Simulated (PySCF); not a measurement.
# From one method to the next for PtS2

Aim: see what other levels and later steps give for PtS2.

Program: PySCF 2.14.0. Level of theory: each script names its method and basis. These are calculated values, not measurements.

5 further runs of the same task are left out: 1 for a known fault of the program, 4 that didn't finish.

## Step 1: Where the work starts

PtS2: 3 atoms, charge 0, spin multiplicity 1.

Bond lengths: Pt1–S2 2.079 Å, Pt1–S3 2.079 Å. Angles: S2–Pt1–S3 180.0°.

Coordinates:

```mol
PtS2
  3D, bonds by distance, orders not assigned

  3  2  0  0  0  0  0  0  0  0999 V2000
    0.0000    0.0000    0.0000 Pt  0  0
    0.0000    0.0000    2.0792 S   0  0
    0.0000    0.0000   -2.0792 S   0  0
  1  2  8  0
  1  3  8  0
M  END
```

## Step 2: The base run

Contents of input.py:

```python
from pyscf import gto, dft

mol = gto.M(
    atom='Pt 0 0 0; S 0 0 2.0792; S 0 0 -2.0792',
    basis='crenbl',
    ecp={'Pt': 'crenbl', 'S': 'crenbl'},
    charge=0,
    spin=0,
    verbose=4,
)
mf = dft.RKS(mol, xc='bp86')
mf.level_shift = 0.3
mf.kernel()
mf.dip_moment()
print('orbital energies (hartree):', mf.mo_energy[..., max(0, mol.nelec[1]-3):mol.nelec[0]+3].round(4))
```

Run with:

```bash
$ OMP_NUM_THREADS=1 python input.py
```

What it wrote, shortened:

```text
[lines on the frontier levels of each cycle are left out]
PySCF version 2.14.0

[INPUT] verbose = 4
[INPUT] num. atoms = 3
[INPUT] num. electrons = 30
[INPUT] charge = 0
[INPUT] spin (= nelec alpha-beta = 2S) = 0
[INPUT] symmetry False subgroup None
[INPUT] Mole.unit = angstrom
[INPUT] Symbol           X                Y                Z      unit          X                Y                Z       unit  Magmom
[INPUT]  1 Pt     0.000000000000   0.000000000000   0.000000000000 AA    0.000000000000   0.000000000000   0.000000000000 Bohr   0.0
[INPUT]  2 S      0.000000000000   0.000000000000   2.079200000000 AA    0.000000000000   0.000000000000   3.929118558196 Bohr   0.0
[INPUT]  3 S      0.000000000000   0.000000000000  -2.079200000000 AA    0.000000000000   0.000000000000  -3.929118558196 Bohr   0.0

nuclear repulsion = 59.555342129319
number of shells = 30
number of NR pGTOs = 72
number of NR cGTOs = 72
basis = crenbl
ecp = {'Pt': 'crenbl', 'S': 'crenbl'}

******** <class 'pyscf.dft.rks.RKS'> ********
method = RKS
initial guess = minao
damping factor = 0
level_shift factor = 0.3
DIIS = <class 'pyscf.scf.diis.CDIIS'>
diis_start_cycle = 1
diis_space = 8
diis_damp = 0
SCF conv_tol = 1e-09
SCF conv_tol_grad = None
SCF max_cycles = 50
direct_scf = True
direct_scf_tol = 1e-13
XC library pyscf.dft.libxc version 7.0.0
    S. Lehtola, C. Steigemann, M. J.T. Oliveira, and M. A.L. Marques.,  SoftwareX 7, 1–5 (2018)
XC functionals = bp86
    A. D. Becke.,  Phys. Rev. A 38, 3098 (1988)
    J. P. Perdew.,  Phys. Rev. B 33, 8822 (1986)
radial grids:
    Treutler-Ahlrichs [JCP 102, 346 (1995); DOI:10.1063/1.469408] (M4) radial grids

becke partition: Becke, JCP 88, 2547 (1988); DOI:10.1063/1.454033
pruning grids: <function nwchem_prune>
grids dens level: 3
symmetrized grids: False
atomic radii adjust function: <function treutler_atomic_radii_adjust>
small_rho_cutoff = 0
Set gradient conv threshold to 3.16228e-05
Initial guess from minao.
tot grids = 62072
init E= -89.9953299990672
cycle= 1 E= -139.568540090211  delta_E= -49.6  |g|= 1.86  |ddm|= 47.6
cycle= 2 E= -137.962832498033  delta_E= 1.61  |g|=  3.3  |ddm|= 9.57
cycle= 3 E= -139.82690897871  delta_E= -1.86  |g|= 1.23  |ddm|= 5.99
cycle= 4 E= -140.13274163606  delta_E= -0.306  |g|= 0.35  |ddm|= 1.53
cycle= 5 E= -140.156325253457  delta_E= -0.0236  |g|= 0.15  |ddm|= 0.233
cycle= 6 E= -140.162619664008  delta_E= -0.00629  |g|= 0.0427  |ddm|= 0.101
cycle= 7 E= -140.163385220119  delta_E= -0.000766  |g|= 0.0161  |ddm|= 0.0927
cycle= 8 E= -140.163468410857  delta_E= -8.32e-05  |g|= 0.0168  |ddm|= 0.0774
cycle= 9 E= -140.163523064  delta_E= -5.47e-05  |g|= 0.0122  |ddm|= 0.0237
cycle= 10 E= -140.163551824797  delta_E= -2.88e-05  |g|= 0.00759  |ddm|= 0.00822
cycle= 11 E= -140.16356271525  delta_E= -1.09e-05  |g|= 0.00477  |ddm|= 0.00424
cycle= 12 E= -140.163566807674  delta_E= -4.09e-06  |g|= 0.00305  |ddm|= 0.00233
cycle= 13 E= -140.163568479405  delta_E= -1.67e-06  |g|= 0.00194  |ddm|= 0.00117
cycle= 14 E= -140.163569145112  delta_E= -6.66e-07  |g|= 0.00123  |ddm|= 0.000642
cycle= 15 E= -140.163569412758  delta_E= -2.68e-07  |g|= 0.000778  |ddm|= 0.000364
cycle= 16 E= -140.163569520696  delta_E= -1.08e-07  |g|= 0.000489  |ddm|= 0.000212
cycle= 17 E= -140.163569563476  delta_E= -4.28e-08  |g|= 0.000307  |ddm|= 0.000128
cycle= 18 E= -140.163569580313  delta_E= -1.68e-08  |g|= 0.000193  |ddm|= 7.89e-05
cycle= 19 E= -140.163569586956  delta_E= -6.64e-09  |g|= 0.000122  |ddm|= 4.85e-05
cycle= 20 E= -140.163569589597  delta_E= -2.64e-09  |g|= 7.67e-05  |ddm|= 3e-05
cycle= 21 E= -140.163569590648  delta_E= -1.05e-09  |g|= 4.84e-05  |ddm|= 1.87e-05
cycle= 22 E= -140.163569591065  delta_E= -4.17e-10  |g|= 3.05e-05  |ddm|= 1.17e-05
Extra cycle  E= -140.163569584923  delta_E= 6.14e-09  |g|= 0.000169  |ddm|= 0.000258
converged SCF energy = -140.163569584923
Dipole moment(X, Y, Z, Debye):  0.00000, -0.00000,  0.00005
orbital energies (hartree): [-0.275  -0.275  -0.2624 -0.2067 -0.2067  0.0191]
```

Run time: 10 s. Hardware: 1 thread of Arm Neoverse N1, shared host; peak memory 0.3 GiB.

In short: E(SCF) = -140.163570 Eh, μ = 0.00 D.

## Step 3: Blyp

Edit 1 changes functional: bp86 → blyp.

Changes to input.py since step 2:

```diff
@@ -10,3 +10,3 @@
 )
-mf = dft.RKS(mol, xc='bp86')
+mf = dft.RKS(mol, xc='blyp')
 mf.level_shift = 0.3
```

Run with:

```bash
$ OMP_NUM_THREADS=1 python input.py
```

What it wrote, shortened:

```text
[lines on the frontier levels of each cycle are left out]
[... 37 set-up lines left out, the same as in an earlier log ...]
XC functionals = blyp
[... 1 set-up line left out, the same as in an earlier log ...]
    C. Lee, W. Yang, and R. G. Parr.,  Phys. Rev. B 37, 785 (1988)
    B. Miehlich, A. Savin, H. Stoll, and H. Preuss.,  Chem. Phys. Lett. 157, 200 (1989)
[... 12 set-up lines left out, the same as in an earlier log ...]
init E= -89.6901253759502
cycle= 1 E= -139.256925171052  delta_E= -49.6  |g|= 2.04  |ddm|= 47.1
cycle= 2 E= -137.819292908733  delta_E= 1.44  |g|= 3.26  |ddm|= 10.1
cycle= 3 E= -139.707157547192  delta_E= -1.89  |g|= 0.911  |ddm|= 6.47
cycle= 4 E= -139.872473250092  delta_E= -0.165  |g|= 0.238  |ddm|= 1.11
cycle= 5 E= -139.886447918431  delta_E= -0.014  |g|= 0.0536  |ddm|= 0.181
cycle= 6 E= -139.887755458204  delta_E= -0.00131  |g|= 0.0129  |ddm|= 0.142
cycle= 7 E= -139.8878959689  delta_E= -0.000141  |g|= 0.00911  |ddm|= 0.113
cycle= 8 E= -139.887927653133  delta_E= -3.17e-05  |g|= 0.00802  |ddm|= 0.0457
cycle= 9 E= -139.887946326228  delta_E= -1.87e-05  |g|= 0.00397  |ddm|= 0.014
cycle= 10 E= -139.887950442364  delta_E= -4.12e-06  |g|= 0.0027  |ddm|= 0.0092
cycle= 11 E= -139.887951946333  delta_E= -1.5e-06  |g|= 0.00188  |ddm|= 0.00429
cycle= 12 E= -139.887952613947  delta_E= -6.68e-07  |g|= 0.00122  |ddm|= 0.00187
cycle= 13 E= -139.887952884531  delta_E= -2.71e-07  |g|= 0.000794  |ddm|= 0.000919
cycle= 14 E= -139.88795299714  delta_E= -1.13e-07  |g|= 0.000507  |ddm|= 0.000453
cycle= 15 E= -139.887953042427  delta_E= -4.53e-08  |g|= 0.000322  |ddm|= 0.000239
cycle= 16 E= -139.887953060685  delta_E= -1.83e-08  |g|= 0.000204  |ddm|= 0.000129
cycle= 17 E= -139.887953068005  delta_E= -7.32e-09  |g|= 0.000129  |ddm|= 7.22e-05
cycle= 18 E= -139.887953070944  delta_E= -2.94e-09  |g|= 8.19e-05  |ddm|= 4.1e-05
cycle= 19 E= -139.887953072124  delta_E= -1.18e-09  |g|= 5.18e-05  |ddm|= 2.4e-05
cycle= 20 E= -139.887953072597  delta_E= -4.73e-10  |g|= 3.28e-05  |ddm|= 1.42e-05
cycle= 21 E= -139.887953072785  delta_E= -1.88e-10  |g|= 2.06e-05  |ddm|= 8.6e-06
Extra cycle  E= -139.887953069913  delta_E= 2.87e-09  |g|= 0.000116  |ddm|= 0.000174
converged SCF energy = -139.887953069913
Dipole moment(X, Y, Z, Debye): -0.00000,  0.00000, -0.00011
orbital energies (hartree): [-0.2635 -0.2635 -0.2507 -0.1941 -0.1941  0.0205]
```

It took 9.9 s on 1 thread of Arm Neoverse N1, shared host.

This run: E(SCF) = -139.887953 Eh, μ = 0.00 D.

## Step 4: Bhandhlyp

Edit 2 changes functional: bp86 → bhandhlyp.

Changes to input.py since step 2:

```diff
@@ -10,3 +10,3 @@
 )
-mf = dft.RKS(mol, xc='bp86')
+mf = dft.RKS(mol, xc='bhandhlyp')
 mf.level_shift = 0.3
```

Run with:

```bash
$ OMP_NUM_THREADS=1 python input.py
```

What it wrote, shortened:

```text
[lines on the frontier levels of each cycle are left out]
[... 37 set-up lines left out, the same as in an earlier log ...]
XC functionals = bhandhlyp
    A. D. Becke.,  J. Chem. Phys. 98, 1372 (1993)
    Defined through Gaussian implementation.
[... 12 set-up lines left out, the same as in an earlier log ...]
init E= -89.0945724454402
cycle= 1 E= -139.243344886975  delta_E= -50.1  |g|= 1.78  |ddm|= 49.3
cycle= 2 E= -139.113527857589  delta_E= 0.13  |g|= 1.88  |ddm|= 6.21
cycle= 3 E= -139.676501588284  delta_E= -0.563  |g|= 0.338  |ddm|= 4.51
cycle= 4 E= -139.701160833168  delta_E= -0.0247  |g|= 0.0454  |ddm|= 0.992
cycle= 5 E= -139.701830699472  delta_E= -0.00067  |g|= 0.0141  |ddm|= 0.19
cycle= 6 E= -139.701906372529  delta_E= -7.57e-05  |g|= 0.00667  |ddm|= 0.0732
cycle= 7 E= -139.701921617002  delta_E= -1.52e-05  |g|= 0.00219  |ddm|= 0.037
cycle= 8 E= -139.70192363893  delta_E= -2.02e-06  |g|= 0.000594  |ddm|= 0.0161
cycle= 9 E= -139.701923870125  delta_E= -2.31e-07  |g|= 0.000164  |ddm|= 0.006
cycle= 10 E= -139.701923897331  delta_E= -2.72e-08  |g|= 6.65e-05  |ddm|= 0.00204
cycle= 11 E= -139.701923901402  delta_E= -4.07e-09  |g|= 3.09e-05  |ddm|= 0.000722
cycle= 12 E= -139.701923902095  delta_E= -6.93e-10  |g|= 1.72e-05  |ddm|= 0.000285
Extra cycle  E= -139.701923901858  delta_E= 2.36e-10  |g|= 4.65e-05  |ddm|= 8.84e-05
converged SCF energy = -139.701923901858
Dipole moment(X, Y, Z, Debye): -0.00000,  0.00000, -0.00000
orbital energies (hartree): [-0.3498 -0.3328 -0.3328 -0.1562 -0.1562  0.0647]
```

Wall time 6.8 s (1 thread of Arm Neoverse N1, shared host).

This run: E(SCF) = -139.701924 Eh, 12 cycles, μ = 0.00 D.

## Step 5: Camb3lyp

Edit 3 changes functional: bp86 → camb3lyp.

Changes to input.py since step 2:

```diff
@@ -10,3 +10,3 @@
 )
-mf = dft.RKS(mol, xc='bp86')
+mf = dft.RKS(mol, xc='camb3lyp')
 mf.level_shift = 0.3
```

Run with:

```bash
$ OMP_NUM_THREADS=1 python input.py
```

What it wrote, shortened:

```text
[lines on the frontier levels of each cycle are left out]
[... 37 set-up lines left out, the same as in an earlier log ...]
XC functionals = camb3lyp
    T. Yanai, D. P. Tew, and N. C. Handy.,  Chem. Phys. Lett. 393, 51 (2004)
[... 12 set-up lines left out, the same as in an earlier log ...]
init E= -89.3118829378256
cycle= 1 E= -139.362405581878  delta_E= -50.1  |g|= 1.73  |ddm|= 48.4
cycle= 2 E= -139.17355327956  delta_E= 0.189  |g|= 2.01  |ddm|= 7.02
cycle= 3 E= -139.793357638201  delta_E= -0.62  |g|= 0.463  |ddm|= 4.54
cycle= 4 E= -139.835607884719  delta_E= -0.0423  |g|= 0.0673  |ddm|= 1.19
cycle= 5 E= -139.8367986279  delta_E= -0.00119  |g|= 0.0176  |ddm|= 0.219
cycle= 6 E= -139.83690264358  delta_E= -0.000104  |g|= 0.00672  |ddm|= 0.0706
cycle= 7 E= -139.836918596684  delta_E= -1.6e-05  |g|= 0.00205  |ddm|= 0.0322
cycle= 8 E= -139.83692044329  delta_E= -1.85e-06  |g|= 0.000772  |ddm|= 0.0122
cycle= 9 E= -139.836920756324  delta_E= -3.13e-07  |g|= 0.000252  |ddm|= 0.00553
cycle= 10 E= -139.836920803101  delta_E= -4.68e-08  |g|= 9.41e-05  |ddm|= 0.00218
cycle= 11 E= -139.836920810368  delta_E= -7.27e-09  |g|= 4.3e-05  |ddm|= 0.000839
cycle= 12 E= -139.836920811722  delta_E= -1.35e-09  |g|= 1.81e-05  |ddm|= 0.000359
cycle= 13 E= -139.836920811957  delta_E= -2.36e-10  |g|= 8.32e-06  |ddm|= 0.000148
Extra cycle  E= -139.836920811921  delta_E= 3.67e-11  |g|= 2.03e-05  |ddm|= 0.000101
converged SCF energy = -139.836920811921
Dipole moment(X, Y, Z, Debye): -0.00000, -0.00000, -0.00000
orbital energies (hartree): [-0.3579 -0.3436 -0.3436 -0.1482 -0.1482  0.0718]
```

Wall time 8.2 s (1 thread of Arm Neoverse N1, shared host).

This run: E(SCF) = -139.836921 Eh, 13 cycles, μ = 0.00 D.

## Step 6: MP2 (RHF)

Edit 4 changes step after the SCF: none → mp2; SCF type: RKS → RHF; functional: bp86 → none (Hartree–Fock).

Changes to input.py since step 2:

```diff
@@ -1,2 +1,2 @@
-from pyscf import gto, dft
+from pyscf import gto, scf, mp
 
@@ -10,5 +10,6 @@
 )
-mf = dft.RKS(mol, xc='bp86')
+mf = scf.RHF(mol)
 mf.level_shift = 0.3
 mf.kernel()
+mp.MP2(mf).kernel()
 mf.dip_moment()
```

Run with:

```bash
$ OMP_NUM_THREADS=1 python input.py
```

What it wrote, shortened:

```text
[lines on the frontier levels of each cycle are left out]
[... 21 set-up lines left out, the same as in an earlier log ...]
******** <class 'pyscf.scf.hf.RHF'> ********
method = RHF
[... 14 set-up lines left out, the same as in an earlier log ...]
init E= -87.6632796647513
cycle= 1 E= -138.164372273929  delta_E= -50.5  |g|= 1.94  |ddm|= 51.6
cycle= 2 E= -138.376449225141  delta_E= -0.212  |g|= 1.07  |ddm|= 3.41
cycle= 3 E= -138.546071927889  delta_E= -0.17  |g|= 0.141  |ddm|= 3.79
cycle= 4 E= -138.554961486178  delta_E= -0.00889  |g|= 0.0635  |ddm|= 0.481
cycle= 5 E= -138.558843473186  delta_E= -0.00388  |g|= 0.0448  |ddm|= 0.469
cycle= 6 E= -138.560262534731  delta_E= -0.00142  |g|= 0.0141  |ddm|= 0.424
cycle= 7 E= -138.560515754129  delta_E= -0.000253  |g|= 0.008  |ddm|= 0.152
cycle= 8 E= -138.560568613115  delta_E= -5.29e-05  |g|= 0.00392  |ddm|= 0.0508
cycle= 9 E= -138.560577799074  delta_E= -9.19e-06  |g|= 0.00187  |ddm|= 0.015
cycle= 10 E= -138.560579409566  delta_E= -1.61e-06  |g|= 0.000878  |ddm|= 0.00451
cycle= 11 E= -138.560579697297  delta_E= -2.88e-07  |g|= 0.000388  |ddm|= 0.00157
cycle= 12 E= -138.560579746758  delta_E= -4.95e-08  |g|= 0.000157  |ddm|= 0.000636
cycle= 13 E= -138.56057975457  delta_E= -7.81e-09  |g|= 6.24e-05  |ddm|= 0.000266
cycle= 14 E= -138.560579755758  delta_E= -1.19e-09  |g|= 2.58e-05  |ddm|= 9.91e-05
cycle= 15 E= -138.560579755952  delta_E= -1.94e-10  |g|= 1.04e-05  |ddm|= 3.19e-05
Extra cycle  E= -138.560579755919  delta_E= 3.34e-11  |g|= 1.93e-05  |ddm|= 5.43e-05
converged SCF energy = -138.560579755919

******** <class 'pyscf.mp.mp2.RMP2'> ********
nocc = 15, nmo = 72
E(RMP2) = -139.092865472949  E_corr = -0.532285717030382
E(SCS-RMP2) = -139.054187363582  E_corr = -0.493607607663005
E_corr(same-spin) = -0.167463753200139
E_corr(oppo-spin) = -0.364821963830244
Dipole moment(X, Y, Z, Debye): -0.00000, -0.00000,  0.00000
orbital energies (hartree): [-0.4256 -0.3688 -0.3688 -0.0832 -0.0832  0.1236]
```

It took 2.3 s on 1 thread of Arm Neoverse N1, shared host.

This run: E(SCF) = -138.560580 Eh, 15 cycles, E(MP2) − E(SCF) = -0.53229 Eh, μ = 0.00 D (of the SCF density).

## Step 7: All runs together

```csv
run,E(SCF) (hartree),from base (eV),cycles,gap (eV),SCF dipole (D),after the SCF
base,-140.163570,0,22,1.52,0.00,n/a
blyp,-139.887953,not comparable,21,1.54,0.00,n/a
bhandhlyp,-139.701924,not comparable,12,4.81,0.00,n/a
camb3lyp,-139.836921,not comparable,13,5.32,0.00,n/a
MP2 (RHF),-138.560580,not comparable,15,7.77,0.00,MP2 correlation -14.484 eV
```

Wall time on 1 thread of Arm Neoverse N1, shared host, start-up included: base 10 s; blyp 9.9 s; bhandhlyp 6.8 s; camb3lyp 8.2 s; MP2 (RHF) 2.3 s.

The gap between the frontier levels is 1.5 eV with bp86 (0 % exact exchange) and 4.8 eV with bhandhlyp (50 %): exact exchange opens it. Total energies of different functionals can't be compared with each other; differences within one functional can.
